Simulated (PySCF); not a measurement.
# MgSe⁻ at other levels of theory, part 3 of 3

PySCF 2.14.0; each run moves one setting of the base script, with the edits that it forces.

**5. Geometry optimisation**

Edit 3 changes step after the SCF: tda → optimize.

File input.py:

```python
from pyscf import gto, dft
from pyscf.geomopt.geometric_solver import optimize

mol = gto.M(
    atom='Mg 0 0 0; Se 0 0 2.51',
    basis='sto-3g',
    charge=-1,
    spin=1,
    symmetry=True,
    verbose=4,
)
mf = dft.UKS(mol, xc='m06')
mf = mf.density_fit(auxbasis='def2-universal-jkfit')
mf.kernel()
g = mf.nuc_grad_method()
g.grid_response = True
mol_eq = optimize(g.as_scanner(), maxsteps=30)
print('optimised geometry (angstrom)')
print(mol_eq.tostring('raw'))
print('orbital energies (hartree):', [e[max(0, n-3):n+3].round(4) for e, n in zip(mf.mo_energy, mol.nelec)])
```

Command:

```
OMP_NUM_THREADS=1 python input.py
```

Log:

```text
[lines on the frontier levels of each cycle are left out]
[... 64 set-up lines left out, the same as in an earlier log ...]
init E= -2568.98489877892

cycle= 1 E= -2571.92759493767  delta_E= -2.94  |g|= 0.296  |ddm|= 1.66

cycle= 2 E= -2570.17612284527  delta_E= 1.75  |g|= 1.47  |ddm|= 3.25
cycle= 3 E= -2572.11295185793  delta_E= -1.94  |g|= 0.153  |ddm|= 2.55
cycle= 4 E= -2572.1351079823  delta_E= -0.0222  |g|= 0.0315  |ddm|= 0.269
cycle= 5 E= -2572.13646449892  delta_E= -0.00136  |g|= 0.00333  |ddm|= 0.0909
cycle= 6 E= -2572.13647851946  delta_E= -1.4e-05  |g|= 0.00235  |ddm|= 0.0165
cycle= 7 E= -2572.13648690238  delta_E= -8.38e-06  |g|= 0.000138  |ddm|= 0.0074
cycle= 8 E= -2572.13648693641  delta_E= -3.4e-08  |g|= 3.98e-05  |ddm|= 0.000591
cycle= 9 E= -2572.13648693846  delta_E= -2.05e-09  |g|= 2.09e-06  |ddm|= 0.000129
cycle= 10 E= -2572.13648693848  delta_E= -1.18e-11  |g|= 1.71e-07  |ddm|= 9.93e-06
Extra cycle  E= -2572.13648693847  delta_E= 2.27e-12  |g|= 1.13e-07  |ddm|= 1.07e-06
converged SCF energy = -2572.13648693847  <S^2> = 0.75199063  2S+1 = 2.0019896
Create scanner for <class 'pyscf.df.grad.uks.Gradients'>
Create scanner for <class 'pyscf.df.df_jk.DFSymAdaptedUKS'>
input.py

Current date and time:

#|     Arguments passed to driver run_optimizer():      |#
logIni                    <dir>
maxiter                   30
----------------------------------------------------------
Custom engine selected.
Bonds will be generated from interatomic distances less than 1.20 times sum of covalent radii
6 internal coordinates being used (instead of 6 Cartesians)
Internal coordinate system (atoms numbered from 1):
Distance 1-2
Translation-X 1-2
Translation-Y 1-2
Translation-Z 1-2
Rotation-A 1-2
Rotation-B 1-2
Rotation-C 1-2
> ===== Optimization Info: ====
> Job type: Energy minimization
> Maximum number of optimization cycles: 30
> Initial / maximum trust radius (Angstrom): 0.100 / 0.300
> Convergence Criteria:
> Will converge when all 5 criteria are reached:
>  |Delta-E| < 1.00e-06
>  RMS-Grad  < 3.00e-04
>  Max-Grad  < 4.50e-04
>  RMS-Disp  < 1.20e-03
>  Max-Disp  < 1.80e-03
> === End Optimization Info ===

Geometry optimization cycle 1
Cartesian coordinates (Angstrom)
 Atom        New coordinates             dX        dY        dZ
  Mg   0.000000   0.000000   0.000000    0.000000  0.000000  0.000000
  Se   0.000000   0.000000   2.510000    0.000000  0.000000  0.000000

WARN: Mole.unit (angstrom) is changed to Bohr

New geometry
   1 Mg     0.000000000000   0.000000000000   0.000000000000 AA    0.000000000000   0.000000000000   0.000000000000 Bohr
   2 Se     0.000000000000   0.000000000000   2.510000000000 AA    0.000000000000   0.000000000000   4.743212572658 Bohr

******** <class 'pyscf.scf.hf.DFSymAdaptedUKS_Scanner'> ********
method = DFSymAdaptedUKS_Scanner
initial guess = minao
damping factor = 0
level_shift factor = 0
DIIS = <class 'pyscf.scf.diis.CDIIS'>
diis_start_cycle = 1
diis_space = 8
diis_damp = 0
SCF conv_tol = 1e-09
SCF conv_tol_grad = None
SCF max_cycles = 50
direct_scf = False
number electrons alpha = 24  beta = 23
XC library pyscf.dft.libxc version 7.0.0
    S. Lehtola, C. Steigemann, M. J.T. Oliveira, and M. A.L. Marques.,  SoftwareX 7, 1–5 (2018)
XC functionals = m06
    Y. Zhao and D. G. Truhlar.,  Theor. Chem. Acc. 120, 215 (2008)
    Y. Zhao and D. G. Truhlar.,  Theor. Chem. Acc. 120, 215 (2008)
radial grids:
    Treutler-Ahlrichs [JCP 102, 346 (1995); DOI:10.1063/1.469408] (M4) radial grids

becke partition: Becke, JCP 88, 2547 (1988); DOI:10.1063/1.454033
pruning grids: <function nwchem_prune>
grids dens level: 3
symmetrized grids: True
atomic radii adjust function: <function treutler_atomic_radii_adjust>
small_rho_cutoff = 0
Freeze 0 electrons in irreps []
    47 free electrons in irreps A1 E1x E1y E2x E2y
Set gradient conv threshold to 3.16228e-05
tot grids = 39008
******** <class 'pyscf.df.df.DF'> ********
auxbasis = def2-universal-jkfit
init E= -2572.13648693847
cycle= 1 E= -2572.13648693847  delta_E= 2.27e-12  |g|= 1.43e-07  |ddm|= 7.53e-07
Extra cycle  E= -2572.13648693847  delta_E= -3.64e-12  |g|= 1.98e-07  |ddm|= 1.03e-06
converged SCF energy = -2572.13648693847  <S^2> = 0.75199062  2S+1 = 2.0019896

******** <class 'pyscf.grad.rhf.Gradients_Scanner'> for <class 'pyscf.scf.hf.DFSymAdaptedUKS_Scanner'> ********
unit = Eh/Bohr
grid_response = True
--------------- DFSymAdaptedUKS_Scanner gradients ---------------
         x                y                z
0 Mg     0.0000000000     0.0000000000    -0.0451507458
1 Se     0.0000000000     0.0000000000     0.0451507458
----------------------------------------------
cycle 1: E = -2572.13648694  dE = -2572.14  norm(grad) = 0.0638528
Step    0 : Gradient = 4.515e-02/4.515e-02 (rms/max) Energy = -2572.1364869385
Hessian Eigenvalues: 5.00000e-02 5.00000e-02 5.00000e-02 ... 5.00000e-02 5.00000e-02 9.05679e-02

Geometry optimization cycle 2
Cartesian coordinates (Angstrom)
 Atom        New coordinates             dX        dY        dZ
  Mg   0.000000   0.000000   0.100000    0.000000  0.000000  0.100000
  Se   0.000000   0.000000   2.410000    0.000000  0.000000 -0.100000
New geometry
   1 Mg     0.000000000000   0.000000000000   0.100000000003 AA    0.000000000000   0.000000000000   0.188972612462 Bohr
   2 Se     0.000000000000   0.000000000000   2.409999999997 AA    0.000000000000   0.000000000000   4.554239960196 Bohr

******** <class 'pyscf.scf.hf.DFSymAdaptedUKS_Scanner'> ********
method = DFSymAdaptedUKS_Scanner
initial guess = minao
damping factor = 0
level_shift factor = 0
DIIS = <class 'pyscf.scf.diis.CDIIS'>
diis_start_cycle = 1
diis_space = 8
diis_damp = 0
SCF conv_tol = 1e-09
SCF conv_tol_grad = None
SCF max_cycles = 50
direct_scf = False
number electrons alpha = 24  beta = 23
XC library pyscf.dft.libxc version 7.0.0
    S. Lehtola, C. Steigemann, M. J.T. Oliveira, and M. A.L. Marques.,  SoftwareX 7, 1–5 (2018)
XC functionals = m06
    Y. Zhao and D. G. Truhlar.,  Theor. Chem. Acc. 120, 215 (2008)
    Y. Zhao and D. G. Truhlar.,  Theor. Chem. Acc. 120, 215 (2008)
radial grids:
    Treutler-Ahlrichs [JCP 102, 346 (1995); DOI:10.1063/1.469408] (M4) radial grids

becke partition: Becke, JCP 88, 2547 (1988); DOI:10.1063/1.454033
pruning grids: <function nwchem_prune>
grids dens level: 3
symmetrized grids: True
atomic radii adjust function: <function treutler_atomic_radii_adjust>
small_rho_cutoff = 0
Freeze 0 electrons in irreps []
    47 free electrons in irreps A1 E1x E1y E2x E2y
Set gradient conv threshold to 3.16228e-05
tot grids = 39008
******** <class 'pyscf.df.df.DF'> ********
auxbasis = def2-universal-jkfit
init E= -2572.13444605225
cycle= 1 E= -2572.14900897223  delta_E= -0.0146  |g|= 0.0155  |ddm|= 0.191
cycle= 2 E= -2572.14934189179  delta_E= -0.000333  |g|= 0.0136  |ddm|= 0.0988
cycle= 3 E= -2572.14956467215  delta_E= -0.000223  |g|= 0.00382  |ddm|= 0.0457
cycle= 4 E= -2572.14958521199  delta_E= -2.05e-05  |g|= 0.000699  |ddm|= 0.0137
cycle= 5 E= -2572.1495861695  delta_E= -9.58e-07  |g|= 0.000164  |ddm|= 0.0035
cycle= 6 E= -2572.14958620956  delta_E= -4.01e-08  |g|= 7.59e-06  |ddm|= 0.000499
cycle= 7 E= -2572.14958620963  delta_E= -7.23e-11  |g|= 5.77e-07  |ddm|= 2.69e-05
Extra cycle  E= -2572.14958620963  delta_E= 9.09e-13  |g|= 1.37e-07  |ddm|= 2.57e-06
converged SCF energy = -2572.14958620963  <S^2> = 0.75089193  2S+1 = 2.0008917

******** <class 'pyscf.grad.rhf.Gradients_Scanner'> for <class 'pyscf.scf.hf.DFSymAdaptedUKS_Scanner'> ********
unit = Eh/Bohr
grid_response = True
--------------- DFSymAdaptedUKS_Scanner gradients ---------------
         x                y                z
0 Mg     0.0000000000     0.0000000000    -0.0188776799
1 Se     0.0000000000     0.0000000000     0.0188776799
----------------------------------------------
cycle 2: E = -2572.14958621  dE = -0.0130993  norm(grad) = 0.0266971
Step    1 : Displace = 1.000e-01/1.000e-01 (rms/max) Trust = 1.000e-01 (=) Grad = 1.888e-02/1.888e-02 (rms/max) E (change) = -2572.1495862096 (-1.310e-02) Quality = 1.236
Hessian Eigenvalues: 5.00000e-02 5.00000e-02 5.00000e-02 ... 5.00000e-02 5.00000e-02 6.95155e-02

Geometry optimization cycle 3
Cartesian coordinates (Angstrom)
 Atom        New coordinates             dX        dY        dZ
  Mg  -0.000000   0.000000   0.171852   -0.000000  0.000000  0.071852
  Se  -0.000000   0.000000   2.338148   -0.000000  0.000000 -0.071852
New geometry
   1 Mg     0.000000000000   0.000000000000   0.171851835133 AA    0.000000000000   0.000000000000   0.324752902405 Bohr
   2 Se     0.000000000000   0.000000000000   2.338148164865 AA    0.000000000000   0.000000000000   4.418459670250 Bohr

******** <class 'pyscf.scf.hf.DFSymAdaptedUKS_Scanner'> ********
method = DFSymAdaptedUKS_Scanner
initial guess = minao
damping factor = 0
level_shift factor = 0
DIIS = <class 'pyscf.scf.diis.CDIIS'>
diis_start_cycle = 1
diis_space = 8
diis_damp = 0
SCF conv_tol = 1e-09
SCF conv_tol_grad = None
SCF max_cycles = 50
direct_scf = False
number electrons alpha = 24  beta = 23
XC library pyscf.dft.libxc version 7.0.0
    S. Lehtola, C. Steigemann, M. J.T. Oliveira, and M. A.L. Marques.,  SoftwareX 7, 1–5 (2018)
XC functionals = m06
    Y. Zhao and D. G. Truhlar.,  Theor. Chem. Acc. 120, 215 (2008)
    Y. Zhao and D. G. Truhlar.,  Theor. Chem. Acc. 120, 215 (2008)
radial grids:
    Treutler-Ahlrichs [JCP 102, 346 (1995); DOI:10.1063/1.469408] (M4) radial grids

becke partition: Becke, JCP 88, 2547 (1988); DOI:10.1063/1.454033
pruning grids: <function nwchem_prune>
grids dens level: 3
symmetrized grids: True
atomic radii adjust function: <function treutler_atomic_radii_adjust>
small_rho_cutoff = 0
Freeze 0 electrons in irreps []
    47 free electrons in irreps A1 E1x E1y E2x E2y
Set gradient conv threshold to 3.16228e-05
tot grids = 39008
******** <class 'pyscf.df.df.DF'> ********
auxbasis = def2-universal-jkfit
init E= -2572.1354959241
cycle= 1 E= -2572.14913590425  delta_E= -0.0136  |g|= 0.0148  |ddm|= 0.135
cycle= 2 E= -2572.14922976253  delta_E= -9.39e-05  |g|= 0.015  |ddm|= 0.0856
cycle= 3 E= -2572.1494833758  delta_E= -0.000254  |g|= 0.0021  |ddm|= 0.0428
cycle= 4 E= -2572.14948906965  delta_E= -5.69e-06  |g|= 0.000257  |ddm|= 0.00706
cycle= 5 E= -2572.1494892298  delta_E= -1.6e-07  |g|= 6.1e-05  |ddm|= 0.00149
cycle= 6 E= -2572.14948923497  delta_E= -5.17e-09  |g|= 5.88e-06  |ddm|= 0.000194
cycle= 7 E= -2572.14948923502  delta_E= -4.96e-11  |g|= 3.13e-07  |ddm|= 1.94e-05
Extra cycle  E= -2572.14948923503  delta_E= -3.64e-12  |g|= 1.56e-07  |ddm|= 1.5e-06
converged SCF energy = -2572.14948923503  <S^2> = 0.75050238  2S+1 = 2.0005023

******** <class 'pyscf.grad.rhf.Gradients_Scanner'> for <class 'pyscf.scf.hf.DFSymAdaptedUKS_Scanner'> ********
unit = Eh/Bohr
grid_response = True
--------------- DFSymAdaptedUKS_Scanner gradients ---------------
         x                y                z
0 Mg     0.0000000000     0.0000000000     0.0237592985
1 Se     0.0000000000     0.0000000000    -0.0237592985
----------------------------------------------
cycle 3: E = -2572.14948924  dE = 9.69746e-05  norm(grad) = 0.0336007
Step    2 : Displace = 7.185e-02/7.185e-02 (rms/max) Trust = 1.414e-01 (+) Grad = 2.376e-02/2.376e-02 (rms/max) E (change) = -2572.1494892350 (+9.697e-05) Quality = -0.038
Hessian Eigenvalues: 5.00000e-02 5.00000e-02 5.00000e-02 ... 5.00000e-02 5.00000e-02 1.57007e-01

Geometry optimization cycle 4
Cartesian coordinates (Angstrom)
 Atom        New coordinates             dX        dY        dZ
  Mg   0.000000   0.000000   0.135926    0.000000  0.000000 -0.035926
  Se   0.000000   0.000000   2.374074    0.000000  0.000000  0.035926
New geometry
   1 Mg     0.000000000000   0.000000000000   0.135925917568 AA    0.000000000000   0.000000000000   0.256862757433 Bohr
   2 Se     0.000000000000   0.000000000000   2.374074082431 AA    0.000000000000   0.000000000000   4.486349815223 Bohr

******** <class 'pyscf.scf.hf.DFSymAdaptedUKS_Scanner'> ********
method = DFSymAdaptedUKS_Scanner
initial guess = minao
damping factor = 0
level_shift factor = 0
DIIS = <class 'pyscf.scf.diis.CDIIS'>
diis_start_cycle = 1
diis_space = 8
diis_damp = 0
SCF conv_tol = 1e-09
SCF conv_tol_grad = None
SCF max_cycles = 50
direct_scf = False
number electrons alpha = 24  beta = 23
XC library pyscf.dft.libxc version 7.0.0
    S. Lehtola, C. Steigemann, M. J.T. Oliveira, and M. A.L. Marques.,  SoftwareX 7, 1–5 (2018)
XC functionals = m06
    Y. Zhao and D. G. Truhlar.,  Theor. Chem. Acc. 120, 215 (2008)
    Y. Zhao and D. G. Truhlar.,  Theor. Chem. Acc. 120, 215 (2008)
radial grids:
    Treutler-Ahlrichs [JCP 102, 346 (1995); DOI:10.1063/1.469408] (M4) radial grids

becke partition: Becke, JCP 88, 2547 (1988); DOI:10.1063/1.454033
pruning grids: <function nwchem_prune>
grids dens level: 3
symmetrized grids: True
atomic radii adjust function: <function treutler_atomic_radii_adjust>
small_rho_cutoff = 0
Freeze 0 electrons in irreps []
    47 free electrons in irreps A1 E1x E1y E2x E2y
Set gradient conv threshold to 3.16228e-05
tot grids = 39008
******** <class 'pyscf.df.df.DF'> ********
auxbasis = def2-universal-jkfit
init E= -2572.16260375537
cycle= 1 E= -2572.15090128578  delta_E= 0.0117  |g|= 0.00829  |ddm|= 0.0681
cycle= 2 E= -2572.1508955074  delta_E= 5.78e-06  |g|= 0.00943  |ddm|= 0.0483
cycle= 3 E= -2572.15099569328  delta_E= -0.0001  |g|= 0.000953  |ddm|= 0.0262
cycle= 4 E= -2572.15099702963  delta_E= -1.34e-06  |g|= 0.000167  |ddm|= 0.0036
cycle= 5 E= -2572.1509970846  delta_E= -5.5e-08  |g|= 1.46e-05  |ddm|= 0.00075
cycle= 6 E= -2572.15099708499  delta_E= -3.85e-10  |g|= 1.12e-06  |ddm|= 7.25e-05
Extra cycle  E= -2572.15099708499  delta_E= 2.27e-12  |g|= 1.3e-06  |ddm|= 6.66e-06
converged SCF energy = -2572.15099708499  <S^2> = 0.75066617  2S+1 = 2.0006661

******** <class 'pyscf.grad.rhf.Gradients_Scanner'> for <class 'pyscf.scf.hf.DFSymAdaptedUKS_Scanner'> ********
unit = Eh/Bohr
grid_response = True
--------------- DFSymAdaptedUKS_Scanner gradients ---------------
         x                y                z
0 Mg     0.0000000000     0.0000000000    -0.0004368153
1 Se     0.0000000000     0.0000000000     0.0004368153
----------------------------------------------
cycle 4: E = -2572.15099708  dE = -0.00150785  norm(grad) = 0.00061775
Step    3 : Displace = 3.593e-02/3.593e-02 (rms/max) Trust = 3.593e-02 (-) Grad = 4.368e-04/4.368e-04 (rms/max) E (change) = -2572.1509970850 (-1.508e-03) Quality = 0.848
Hessian Eigenvalues: 5.00000e-02 5.00000e-02 5.00000e-02 ... 5.00000e-02 5.00000e-02 1.78200e-01

Geometry optimization cycle 5
Cartesian coordinates (Angstrom)
 Atom        New coordinates             dX        dY        dZ
  Mg   0.000000   0.000000   0.136574    0.000000  0.000000  0.000649
  Se   0.000000   0.000000   2.373426    0.000000  0.000000 -0.000649
New geometry
   1 Mg     0.000000000000   0.000000000000   0.136574492448 AA    0.000000000000   0.000000000000   0.258088386329 Bohr
   2 Se     0.000000000000   0.000000000000   2.373425507551 AA    0.000000000000   0.000000000000   4.485124186329 Bohr

******** <class 'pyscf.scf.hf.DFSymAdaptedUKS_Scanner'> ********
method = DFSymAdaptedUKS_Scanner
initial guess = minao
damping factor = 0
level_shift factor = 0
DIIS = <class 'pyscf.scf.diis.CDIIS'>
diis_start_cycle = 1
diis_space = 8
diis_damp = 0
SCF conv_tol = 1e-09
SCF conv_tol_grad = None
SCF max_cycles = 50
direct_scf = False
number electrons alpha = 24  beta = 23
XC library pyscf.dft.libxc version 7.0.0
    S. Lehtola, C. Steigemann, M. J.T. Oliveira, and M. A.L. Marques.,  SoftwareX 7, 1–5 (2018)
XC functionals = m06
    Y. Zhao and D. G. Truhlar.,  Theor. Chem. Acc. 120, 215 (2008)
    Y. Zhao and D. G. Truhlar.,  Theor. Chem. Acc. 120, 215 (2008)
radial grids:
    Treutler-Ahlrichs [JCP 102, 346 (1995); DOI:10.1063/1.469408] (M4) radial grids

becke partition: Becke, JCP 88, 2547 (1988); DOI:10.1063/1.454033
pruning grids: <function nwchem_prune>
grids dens level: 3
symmetrized grids: True
atomic radii adjust function: <function treutler_atomic_radii_adjust>
small_rho_cutoff = 0
Freeze 0 electrons in irreps []
    47 free electrons in irreps A1 E1x E1y E2x E2y
Set gradient conv threshold to 3.16228e-05
tot grids = 39008
******** <class 'pyscf.df.df.DF'> ********
auxbasis = def2-universal-jkfit
init E= -2572.15082422336
cycle= 1 E= -2572.15099763765  delta_E= -0.000173  |g|= 0.000139  |ddm|= 0.00122
cycle= 2 E= -2572.15099764009  delta_E= -2.44e-09  |g|= 0.000154  |ddm|= 0.000833
cycle= 3 E= -2572.15099766734  delta_E= -2.72e-08  |g|= 1.75e-05  |ddm|= 0.000435
cycle= 4 E= -2572.15099766778  delta_E= -4.38e-10  |g|= 2.84e-06  |ddm|= 6.47e-05
Extra cycle  E= -2572.15099766779  delta_E= -1.27e-11  |g|= 2.29e-06  |ddm|= 1.41e-05
converged SCF energy = -2572.15099766779  <S^2> = 0.75066267  2S+1 = 2.0006626

******** <class 'pyscf.grad.rhf.Gradients_Scanner'> for <class 'pyscf.scf.hf.DFSymAdaptedUKS_Scanner'> ********
unit = Eh/Bohr
grid_response = True
--------------- DFSymAdaptedUKS_Scanner gradients ---------------
         x                y                z
0 Mg     0.0000000000     0.0000000000    -0.0000383682
1 Se     0.0000000000     0.0000000000     0.0000383682
----------------------------------------------
cycle 5: E = -2572.15099767  dE = -5.82801e-07  norm(grad) = 5.42608e-05
Step    4 : Displace = 6.486e-04/6.486e-04 (rms/max) Trust = 5.081e-02 (+) Grad = 3.837e-05/3.837e-05 (rms/max) E (change) = -2572.1509976678 (-5.828e-07) Quality = 1.089
Hessian Eigenvalues: 5.00000e-02 5.00000e-02 5.00000e-02 ... 5.00000e-02 5.00000e-02 1.78200e-01
Converged! =D

    #| If this code has benefited your research, please support us by citing: |#
    #| Wang, L.-P.; Song, C.C. (2016) "Geometry optimization made simple with |#
    #| translation and rotation coordinates", J. Chem, Phys. 144, 214108.     |#
    #|                                     |#
optimised geometry (angstrom)
Mg          0.00000000        0.00000000        0.13657449
Se          0.00000000        0.00000000        2.37342551
orbital energies (hartree): [array([0.2636, 0.2636, 0.2651, 0.5607, 0.5607, 0.712 ]), array([0.1796, 0.2742, 0.2742, 0.3576, 0.5689, 0.5689])]
```

It took 22 s on 1 thread of Arm Neoverse V1, shared host; peak memory 0.23 GiB.

Outcome: at the starting geometry E(SCF) = -2572.136487 Eh (no change), 10 cycles, ⟨S²⟩ = 0.752, optimised bond 2.237 Å in 5 steps; the optimisation lowers the energy by 0.395 eV.

Relaxation path: (the energy doesn't fall at every step)

```tsv
step	energy from step 1 (hartree)
1	0.000000
2	-0.013099
3	-0.013002
4	-0.014510
5	-0.014511
```

The bond:

```tsv
bond	before (Å)	after (Å)	change (Å)
Mg1–Se2	2.510	2.237	-0.273
```

**6. Side by side**

This closing draws on all 3 parts.

```tsv
run	E(SCF) (hartree)	from base (eV)	cycles	gap, α spin (eV)	after the SCF
base	-2572.136487	0	10	8.04	lowest root found 0.55 eV
MP2 (UHF)	-2570.422306	not comparable	10	15.21	MP2 correlation -0.932 eV, core frozen
CASSCF (ROHF)	-2570.416875	not comparable	11	n/a	CASSCF correlation -0.220 eV
geometry optimisation	-2572.136487	0.0000	10	8.04	bond 2.237 Å, -0.395 eV
```

SCF columns refer to the geometry typed in the script.

Wall time on 1 thread of Arm Neoverse V1, shared host, start-up included: base 17 s; MP2 (UHF) 0.82 s; CASSCF (ROHF) 4.7 s; geometry optimisation 22 s.

In words: The highest filled level of this anion is positive: the basis lacks diffuse functions or the electron is not bound, so these numbers hang on the basis.
